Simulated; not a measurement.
**TaAgO3 (Pm-3m): band structure from a Python script**

Wanted for TaAgO3 (Pm-3m): a band structure.

Computed with an electronic-structure code, driven from Python. Level of theory: DFT r2SCAN, plane waves, PAW.

### 1 The structure

The structure is cubic, space group Pm-3m (No. 221). Conventional cell: a = 3.999 Å, b = 3.999 Å, c = 3.999 Å, α = 90.00°, β = 90.00°, γ = 90.00°. Around Ta (site symmetry m-3m) lie 6 O at 2.00 Å. Around Ag (site symmetry m-3m) lie 12 O at 2.83 Å. O (site symmetry 4/mmm) has 2 Ta at 2.00 Å and 4 Ag at 2.83 Å as nearest neighbours.

No structure file is read: the coordinates are typed or built in the script.

### 2 Script

bands_taago3.py

```python
"""Bands of TaAgO3 along a path through the zone."""

import dft as az
import matplotlib.pyplot as plt
import numpy as np


def main() -> None:
    vectors = np.array([
        [3.99937, 0.0, 0.0],
        [0.0, 3.99937, 0.0],
        [0.0, 0.0, 3.99937],
    ])
    taago3 = (
        az.Lattice.of(vectors)
        .atom("Ta", [0.0, 0.0, 0.0])
        .atom("Ag", [0.5, 0.5, 0.5])
        .atom("O", [0.0, 0.0, 0.5])
        .atom("O", [0.0, 0.5, 0.0])
        .atom("O", [0.5, 0.0, 0.0])
    )

    # high-symmetry points in fractions of the reciprocal vectors
    path = [
        ("G", (0.0, 0.0, 0.0)),
        ("X", (0.0, 0.5, 0.0)),
        ("M", (0.5, 0.5, 0.0)),
        ("G", (0.0, 0.0, 0.0)),
        ("R", (0.5, 0.5, 0.5)),
        ("X", (0.0, 0.5, 0.0)),
    ]
    model = (
        taago3.calculation()
        .functional("r2scan")
        .basis(23 * az.Ha)
        .kpoints(mesh=(4, 4, 4))
        .occupations("Fixed")
        .band_structure([point for _, point in path], intervals=6)
        .scf(extra_bands=8)
    )
    out = model.run(threads=1, pin="off")
    report = out.report

    for key in ("converged", "n_iterations", "n_electrons", "n_kpoints", "n_pw", "n_symmetry_ops", "free_energy_ev", "fermi_energy_ev"):
        print(f"{key:18s} {report[key]}")

    for term in (az.EnergyTerm.SMEARING, az.EnergyTerm.DISPERSION):
        print(f"F without {term.name.lower()}: {az.free_energy_without(report, term):.5f} eV")

    used = report["setup"]
    print("cutoffs (eV):", used["ecut_ev"], used["ecutrho_ev"], " FFT grid:", used["fft_dense"])
    print("cell volume {:.3f} A^3, {} symmetry operations".format(used["cell_volume_ang3"], used["n_sym_ops"]))

    bands = out.band_structure()
    fermi = bands.fermi_energy_ev
    print(f"zero of the bands: {fermi:.3f} eV, the Fermi level found on the SCF mesh")
    reciprocal = 2 * np.pi * np.linalg.inv(out.lattice.cell_ang).T
    steps = np.linalg.norm(np.diff(bands.kpoints_frac @ reciprocal, axis=0), axis=1)
    distance = np.concatenate([[0], np.cumsum(steps)])
    fig, ax = plt.subplots(figsize=(5, 4))
    for channel, colour in zip(bands.channels, ("C0", "C3")):
        ax.plot(distance, channel.eigenvalues_ev - fermi, colour, lw=1)
    ax.set_xticks(distance[::6], [label for label, _ in path])
    ax.set(ylim=(-6, 6), ylabel="E - E_F (eV)", xlim=(0, distance[-1]))
    ax.grid(axis="x")
    fig.savefig("bands.png", dpi=100)
    first = bands.channels[0].eigenvalues_ev - fermi
    near = np.argsort(np.abs(first.mean(axis=0)))[:4]
    for band in sorted(near):
        print(f"band {band + 1}: {first[:, band].min():.3f} to {first[:, band].max():.3f} eV")


if __name__ == "__main__":
    main()
```

### 3 Launch

Launch:

```bash
$ python bands_taago3.py
```

The program printed:

```text
converged          True
n_iterations       7
n_electrons        50.0
n_kpoints          10
n_pw               2301
n_symmetry_ops     48
free_energy_ev     -19257.237347726244
fermi_energy_ev    10.162008428083475
F without smearing: -19257.23735 eV
F without dispersion: -19257.23735 eV
cutoffs (eV): 625.861883657724 2503.447534630896  FFT grid: [36, 36, 36]
cell volume 63.970 A^3, 48 symmetry operations
zero of the bands: 10.162 eV, the Fermi level found on the SCF mesh
band 22: -1.453 to -0.777 eV
band 23: -1.329 to -0.248 eV
band 24: -1.131 to -0.154 eV
band 25: -1.131 to 0.000 eV
```

Wall time 7.7 s (1 thread of Arm Neoverse V2, shared host); peak memory 0.58 GiB.

### 4 What the engine kept of the run

The report of the run holds:

```csv
item,value
SCF cycles in all,7
k-points solved,10
plane waves,2301
bands,33
valence electrons,50
free energy (eV),-19257.23735
Fermi level (eV),10.162
"lowest empty less highest filled level on the mesh, by band count (eV)",2.321
```

### 5 Band structure

The run's results hold a band table, bands.tsv.

bands.tsv at the labelled points (eV, zero at the valence-band top; the bands nearest the gap):

```tsv
point	band 22	band 23	band 24	band 25	band 26	band 27	band 28	band 29
Γ	-1.39	-1.13	-1.13	-1.13	2.32	2.57	2.57	2.57
X	-1.36	-0.25	-0.18	-0.18	2.44	5.04	5.04	5.53
M	-1.25	-0.56	-0.56	0.00	5.09	5.09	5.88	6.54
Γ	-1.39	-1.13	-1.13	-1.13	2.32	2.57	2.57	2.57
R	-1.27	-0.33	-0.33	-0.33	4.15	6.45	6.45	6.45
X	-1.36	-0.25	-0.18	-0.18	2.44	5.04	5.04	5.53
```

Highest filled and lowest empty level along the path:

```
distance (1/Å)  highest filled (eV)  lowest empty (eV)
          0.00                -1.13               2.32
          0.52                -0.37               2.47
          1.05                -0.30               3.16
          1.57                 0.00               5.09
          2.31                -0.60               3.18
          3.14                -0.47               3.11
          4.04                -0.33               4.15
          4.78                -0.22               3.64
```

### 6 Results

| quantity | value |
| --- | --- |
| free energy | -19257.2373 eV (-3851.4475 eV/atom) |
| gap on the path | 2.32 eV, indirect |
| valence top / conduction bottom | at M / at Γ |

**Reading.** Along this path the gap is 2.32 eV and indirect, from the valence top at M to the conduction bottom at Γ. Gaps at this rung are as a rule too small against experiment. No spin-orbit coupling was included, so the levels of the heavy atoms aren't split. Notes:
- Absolute energies stand on the zero of these potentials, so only differences at equal settings mean something. A total without «per atom» is that of the cell as typed.
- Spin is left out of this run.
- The Fermi level of a run with fixed occupations marks the highest occupied state on its mesh, not mid-gap.
- Only differences from the Fermi energy are physical; the zero of the scale is a convention.
- The structure comes from a database of computed cells and needn't be a stable or known phase.
- Gaps and levels are Kohn-Sham values on a finite set of k-points, without spin-orbit coupling.
